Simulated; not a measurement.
# C2H10NO2SiY: a spread of methods and bases, part 2 of 2

Gaussian basis; the settings change from run to run. Earlier steps stand in the parts before.

**5. LC-wPBE/def2-TZVPP**

Options: a grid of angular degree 47, high accuracy.

File in.yaml:

```yaml
crystal:
  periodic: [false, false, false]
  atoms:
    - {symbol: C, position_ang: [1.229589, -1.579746, -0.237037]}
    - {symbol: N, position_ang: [0.784564, -0.466532, -1.039392]}
    - {symbol: C, position_ang: [1.379560, -0.499164, -2.351785]}
    - {symbol: Y, position_ang: [-0.584399, 1.004554, -0.305226]}
    - {symbol: O, position_ang: [-1.077174, 2.487268, -1.594290]}
    - {symbol: O, position_ang: [-1.255855, 0.760551, 1.641766]}
    - {symbol: Si, position_ang: [-1.806520, 0.605078, 3.156555]}
    - {symbol: H, position_ang: [0.777179, -1.553055, 0.761498]}
    - {symbol: H, position_ang: [0.965390, -2.549961, -0.687958]}
    - {symbol: H, position_ang: [2.322878, -1.582404, -0.098493]}
    - {symbol: H, position_ang: [2.479921, -0.452751, -2.309789]}
    - {symbol: H, position_ang: [1.123719, -1.420036, -2.900626]}
    - {symbol: H, position_ang: [1.039205, 0.347625, -2.956875]}
    - {symbol: H, position_ang: [-1.407537, 3.243959, -2.069009]}
    - {symbol: H, position_ang: [-2.569339, 1.812960, 3.588763]}
    - {symbol: H, position_ang: [-2.716796, -0.571023, 3.280472]}
    - {symbol: H, position_ang: [-0.684374, 0.412675, 4.121415]}
basis:
  gaussian: {orbitals: def2-TZVPP, final_grid: {core_spheres: 20, valence_spheres: 16, degree: 47}}
hamiltonian: {xc: {name: LC-wPBE}}
accuracy: high
output: {forces: true}
```

On the command line:

```
$ dft run in.yaml --threads 2 --pin off --events-out ev --progress --plain --max-ram 22528MiB --backend cuda --devices 0, --max-vram 18GiB
```

What it wrote, cut to the lines that bear on the results:

```text
Functional definition: LC-wPBE
  name "LC-wPBE"
  cite "Vydrov & Scuseria, J. Chem. Phys. 125, 234109 (2006) doi:10.1063/1.2409292"
  cite "Heyd & Scuseria, J. Chem. Phys. 120, 7274 (2004) doi:10.1063/1.1668634"
  cite "Ernzerhof & Perdew, J. Chem. Phys. 109, 3313 (1998) doi:10.1063/1.476928"
  cite "Perdew, Burke & Ernzerhof, Phys. Rev. Lett. 77, 3865 (1996) doi:10.1103/PhysRevLett.77.3865"
  parent pbe
[...]
7031 factors; integrals over basis functions are off by at most 1.6e-7 eV
1336 factors; integrals over basis functions are off by at most 2.3e-9 eV
[...]
mean field -16744.02512333 eV, -615.3315737746 hartree, gradient 4.1e-8 eV, S^2 0.000000; 0 other end points of the search recorded, 0 dependent functions left out
[...]
reference -16744.02512333 eV, -615.3315737746 hartree; 35, 35 occupied and 358, 358 virtual orbitals, 7031 factors
[...]
Atom 7 at     0.777179    -1.553055     0.761498 Å, force     0.037169    -0.013321    -0.063823 eV/Å
Atom 8 at     0.965390    -2.549961    -0.687958 Å, force     0.014792     0.095946     0.041682 eV/Å
Atom 9 at     2.322878    -1.582404    -0.098493 Å, force    -0.105307     0.011288    -0.010424 eV/Å
Atom 10 at     2.479921    -0.452751    -2.309789 Å, force    -0.106707     0.005851     0.002590 eV/Å
Atom 11 at     1.123719    -1.420036    -2.900626 Å, force     0.012739     0.090565     0.054311 eV/Å
Atom 12 at     1.039205     0.347625    -2.956875 Å, force     0.029389    -0.057805     0.027214 eV/Å
Atom 13 at    -1.407537     3.243959    -2.069009 Å, force     0.033877    -0.062751     0.023805 eV/Å
Atom 14 at    -2.569339     1.812960     3.588763 Å, force     0.045382    -0.070961    -0.027153 eV/Å
Atom 15 at    -2.716796    -0.571023     3.280472 Å, force     0.052069     0.069811    -0.006912 eV/Å
Atom 16 at    -0.684374     0.412675     4.121415 Å, force    -0.066776     0.011616    -0.056033 eV/Å
Dipole moment:     0.042720     0.149069    -0.345960 e Å
```

Wall time 22 s (1 × H100 (card shared with other runs) with 2 threads of AMD EPYC 7R13, shared host); peak host memory 1.7 GiB.

Largest force 0.144 eV/Å, dipole 1.82 D.

**6. SPW92/def2-mTZVPP**

This run has atoms shaken by 0.15 Å.

File in.yaml:

```yaml
crystal:
  periodic: [false, false, false]
  atoms:
    - {symbol: C, position_ang: [1.285779, -1.325113, -0.045623]}
    - {symbol: N, position_ang: [0.648122, -0.714204, -0.903510]}
    - {symbol: C, position_ang: [1.514558, -0.499600, -2.235511]}
    - {symbol: Y, position_ang: [-0.672180, 0.836014, -0.158383]}
    - {symbol: O, position_ang: [-0.886873, 2.616037, -1.613821]}
    - {symbol: O, position_ang: [-1.364692, 0.838307, 1.731081]}
    - {symbol: Si, position_ang: [-1.759034, 0.373552, 3.230386]}
    - {symbol: H, position_ang: [0.896389, -1.557224, 0.641144]}
    - {symbol: H, position_ang: [0.956603, -2.484804, -0.731461]}
    - {symbol: H, position_ang: [2.608602, -1.459413, 0.199060]}
    - {symbol: H, position_ang: [2.563299, -0.578068, -2.177683]}
    - {symbol: H, position_ang: [1.037492, -1.610221, -2.936795]}
    - {symbol: H, position_ang: [1.071421, 0.442551, -3.119221]}
    - {symbol: H, position_ang: [-1.413340, 3.442914, -1.975631]}
    - {symbol: H, position_ang: [-2.307293, 1.357173, 3.420023]}
    - {symbol: H, position_ang: [-2.388422, -0.862072, 3.544114]}
    - {symbol: H, position_ang: [-0.651867, 0.209583, 4.181413]}
basis:
  gaussian: {orbitals: def2-mTZVPP}
hamiltonian: {xc: {name: SPW92}}
```

On the command line:

```
$ dft run in.yaml --threads 2 --pin off --events-out ev --progress --plain --max-ram 22528MiB --backend cpu
```

What it wrote:

```text
Functional definition: SPW92
  name "SPW92"
  cite "Dirac, Proc. Camb. Phil. Soc. 26, 376 (1930) doi:10.1017/S0305004100016108"
  cite "Slater, Phys. Rev. 81, 385 (1951) doi:10.1103/PhysRev.81.385"
  cite "Perdew & Wang, Phys. Rev. B 45, 13244 (1992) doi:10.1103/PhysRevB.45.13244"
  exchange = slater_x
  correlation = pw_c
1984 factors; their error is unknown
mean field evaluation 1: about -16602.4366 eV, gradient 1.4e2 eV
mean field evaluation 2: about -16221.1319 eV, gradient 3.6e2 eV
mean field evaluation 4: about -16626.5711 eV, gradient 8.1e1 eV
mean field evaluation 8: about -16641.7019 eV, gradient 2.2e0 eV
mean field evaluation 16: about -16641.6758 eV, gradient 1.2e-2 eV
mean field -16641.67583222 eV, -611.5703067012 hartree, gradient 4.4e-5 eV, S^2 0.000000; 1 other end points of the search recorded, 0 dependent functions left out
reference -16641.67591368 eV, -611.5703096946 hartree; 35, 35 occupied and 185, 185 virtual orbitals, 1984 factors
Total energy: -16641.67591368 eV, -611.5703096946 hartree
```

Run time: 3.7 s. Hardware: 2 threads of AMD EPYC 7R13, shared host.

**7. wB97X-V/ANO-RCC-VTZP**

This run has unrestricted orbitals, a grid of angular degree 11, a point charge of 1.00 e beside it, the search for lower states set to off.

File in.yaml:

```yaml
crystal:
  periodic: [false, false, false]
  atoms:
    - {symbol: C, position_ang: [1.229589, -1.579746, -0.237037]}
    - {symbol: N, position_ang: [0.784564, -0.466532, -1.039392]}
    - {symbol: C, position_ang: [1.379560, -0.499164, -2.351785]}
    - {symbol: Y, position_ang: [-0.584399, 1.004554, -0.305226]}
    - {symbol: O, position_ang: [-1.077174, 2.487268, -1.594290]}
    - {symbol: O, position_ang: [-1.255855, 0.760551, 1.641766]}
    - {symbol: Si, position_ang: [-1.806520, 0.605078, 3.156555]}
    - {symbol: H, position_ang: [0.777179, -1.553055, 0.761498]}
    - {symbol: H, position_ang: [0.965390, -2.549961, -0.687958]}
    - {symbol: H, position_ang: [2.322878, -1.582404, -0.098493]}
    - {symbol: H, position_ang: [2.479921, -0.452751, -2.309789]}
    - {symbol: H, position_ang: [1.123719, -1.420036, -2.900626]}
    - {symbol: H, position_ang: [1.039205, 0.347625, -2.956875]}
    - {symbol: H, position_ang: [-1.407537, 3.243959, -2.069009]}
    - {symbol: H, position_ang: [-2.569339, 1.812960, 3.588763]}
    - {symbol: H, position_ang: [-2.716796, -0.571023, 3.280472]}
    - {symbol: H, position_ang: [-0.684374, 0.412675, 4.121415]}
basis:
  gaussian: {orbitals: ANO-RCC-VTZP, final_grid: {core_spheres: 5, valence_spheres: 4, degree: 11}, point_charges: [{charge: 1.00, position_ang: [6.221, 0.687, -0.276]}]}
magnetization: {spin_polarized: true, initial_magnetization: 0}
hamiltonian: {xc: {name: wB97X-V}}
scf: {lower_state_search: off}
```

On the command line:

```
$ dft run in.yaml --threads 2 --pin off --events-out ev --progress --plain --max-ram 22528MiB --backend cuda --devices 0, --max-vram 18GiB
```

What it wrote, cut to the lines that bear on the results:

```text
Functional definition: wB97X-V
  name "wB97X-V"
  cite "Mardirossian & Head-Gordon, Phys. Chem. Chem. Phys. 16, 9904 (2014) doi:10.1039/C3CP54374A"
  cite "Becke, J. Chem. Phys. 107, 8554 (1997) doi:10.1063/1.475007"
  cite "Vydrov & Van Voorhis, J. Chem. Phys. 133, 244103 (2010) doi:10.1063/1.3521275"
[...]
      + integral(e_c_pw_opposite_spin*poly(b97_u_opposite, cos0, cos1)) + vv10(b, c)
[...]
2706 factors; their error is unknown
719 factors; integrals over basis functions are off by at most 8.3e-6 eV
[...]
mean field -107828.95568034 eV, -3962.6410321613 hartree, gradient 6.9e-6 eV, S^2 0.000000; 0 other end points of the search recorded, 0 dependent functions left out
reference -107828.95567452 eV, -3962.6410319473 hartree; 49, 49 occupied and 343, 343 virtual orbitals, 2706 factors
Total energy: -107828.95567452 eV, -3962.6410319473 hartree
Relativity: scalar
Checks for a lower state left out: stability, starts, cluster_reference, orbital_swaps, neighbouring_geometries, increment
```

Wall time 17 s (1 × H100 (card shared with other runs) with 2 threads of AMD EPYC 7R13, shared host); peak host memory 1.3 GiB.

⟨S²⟩ 0.000.

**8. r2SCAN50/ANO-RCC-VTZP**

Options: coordinates scaled by 1.12.

File in.yaml:

```yaml
crystal:
  periodic: [false, false, false]
  atoms:
    - {symbol: C, position_ang: [1.377140, -1.769315, -0.265481]}
    - {symbol: N, position_ang: [0.878711, -0.522515, -1.164119]}
    - {symbol: C, position_ang: [1.545107, -0.559063, -2.634000]}
    - {symbol: Y, position_ang: [-0.654527, 1.125101, -0.341853]}
    - {symbol: O, position_ang: [-1.206435, 2.785740, -1.785604]}
    - {symbol: O, position_ang: [-1.406558, 0.851817, 1.838777]}
    - {symbol: Si, position_ang: [-2.023303, 0.677687, 3.535342]}
    - {symbol: H, position_ang: [0.870440, -1.739421, 0.852878]}
    - {symbol: H, position_ang: [1.081237, -2.855956, -0.770513]}
    - {symbol: H, position_ang: [2.601624, -1.772292, -0.110312]}
    - {symbol: H, position_ang: [2.777511, -0.507081, -2.586963]}
    - {symbol: H, position_ang: [1.258566, -1.590440, -3.248701]}
    - {symbol: H, position_ang: [1.163910, 0.389340, -3.311700]}
    - {symbol: H, position_ang: [-1.576442, 3.633234, -2.317290]}
    - {symbol: H, position_ang: [-2.877660, 2.030516, 4.019414]}
    - {symbol: H, position_ang: [-3.042811, -0.639546, 3.674128]}
    - {symbol: H, position_ang: [-0.766499, 0.462196, 4.615985]}
basis:
  gaussian: {orbitals: ANO-RCC-VTZP}
hamiltonian: {xc: {name: r2SCAN50}}
output: {forces: true}
```

Same command.

What it wrote, cut to the lines that bear on the results:

```text
Functional definition: r2SCAN50
  name "r2SCAN50"
  cite "Bursch, Neugebauer, Ehlert & Grimme, J. Chem. Phys. 156, 134105 (2022) doi:10.1063/5.0086040"
  cite "Furness, Kaplan, Ning, Perdew & Sun, J. Phys. Chem. Lett. 11, 8208 (2020) doi:10.1021/acs.jpclett.0c02405"
  cite "Furness, Kaplan, Ning, Perdew & Sun, J. Phys. Chem. Lett. 11, 9248 (2020) doi:10.1021/acs.jpclett.0c03077"
  parent r2scan
[...]
3105 factors; their error is unknown
[...]
mean field -107824.38237449 eV, -3962.4729662712 hartree, gradient 4.4e-5 eV, S^2 0.000000; 0 other end points of the search recorded, 0 dependent functions left out
[...]
reference -107824.38239562 eV, -3962.4729670476 hartree; 49, 49 occupied and 343, 343 virtual orbitals, 3105 factors
Total energy: -107824.38239562 eV, -3962.4729670476 hartree
Relativity: scalar
[...]
Atom 7 at     0.870440    -1.739421     0.852878 Å, force     1.336666     0.102395    -3.248195 eV/Å
Atom 8 at     1.081237    -2.855956    -0.770513 Å, force     0.765321     3.156833     1.325718 eV/Å
Atom 9 at     2.601624    -1.772292    -0.110312 Å, force    -3.468236     0.139748    -0.512883 eV/Å
Atom 10 at     2.777511    -0.507081    -2.586963 Å, force    -3.508625    -0.126150     0.018780 eV/Å
Atom 11 at     1.258566    -1.590440    -3.248701 Å, force     0.719142     2.888996     1.860486 eV/Å
Atom 12 at     1.163910     0.389340    -3.311700 Å, force     0.969292    -2.650852     2.115129 eV/Å
Atom 13 at    -1.576442     3.633234    -2.317290 Å, force     1.729409    -4.035564     2.606826 eV/Å
Atom 14 at    -2.877660     2.030516     4.019414 Å, force     1.308393    -2.006092    -0.819246 eV/Å
Atom 15 at    -3.042811    -0.639546     3.674128 Å, force     1.553445     1.973661    -0.299791 eV/Å
Atom 16 at    -0.766499     0.462196     4.615985 Å, force    -1.840173     0.330487    -1.705645 eV/Å
Dipole moment:     0.031516     0.101740    -0.244127 e Å
```

It took 17 s on 1 × H100 (card shared with other runs) with 2 threads of AMD EPYC 7R13, shared host; peak host memory 1.6 GiB.

Largest force 5.106 eV/Å, dipole 1.28 D.

**9. The runs in one table**

```csv
level,charge,multiplicity,geometry,functions,energy (eV),time
PBE-QIDH/def2-TZVPD,0,1,relaxed,364,-16732.941,21 s
B97/def2-mTZVPP,0,3,scaled,220,-16738.810,2.2 min
wB97X/ANO-RCC-VTZP,1,2,shaken,392,-107820.262,37 s
LC-wPBE/def2-TZVPP,0,1,relaxed,393,-16744.025,22 s
SPW92/def2-mTZVPP,0,1,shaken,220,-16641.676,3.7 s
wB97X-V/ANO-RCC-VTZP,0,1,"relaxed, point charge",392,-107828.956,17 s
r2SCAN50/ANO-RCC-VTZP,0,1,scaled,392,-107824.382,17 s
```

**10. Summary of results**

This closing draws on all 2 parts.

| quantity | value |
| --- | --- |
| runs | 7 |
| quickest | SPW92/def2-mTZVPP, 3.7 s |
| slowest | B97/def2-mTZVPP, 2.2 min |
| spread of total energies, same state and geometry | 11.1 eV |
| dipole, same state and geometry | 1.78 to 1.82 D |

What this shows: B97/def2-mTZVPP took 36 times as long as SPW92/def2-mTZVPP. The jobs differ in tasks and options as well as level. The totals spread over 11 eV; they can't be compared across methods or bases. At the PBE0-D4/def2-TZVP geometry and in the same state, runs without warnings or point charges leave forces up to 0.19 eV/Å (PBE-QIDH/def2-TZVPD), against 5.1 eV/Å where the atoms were moved.
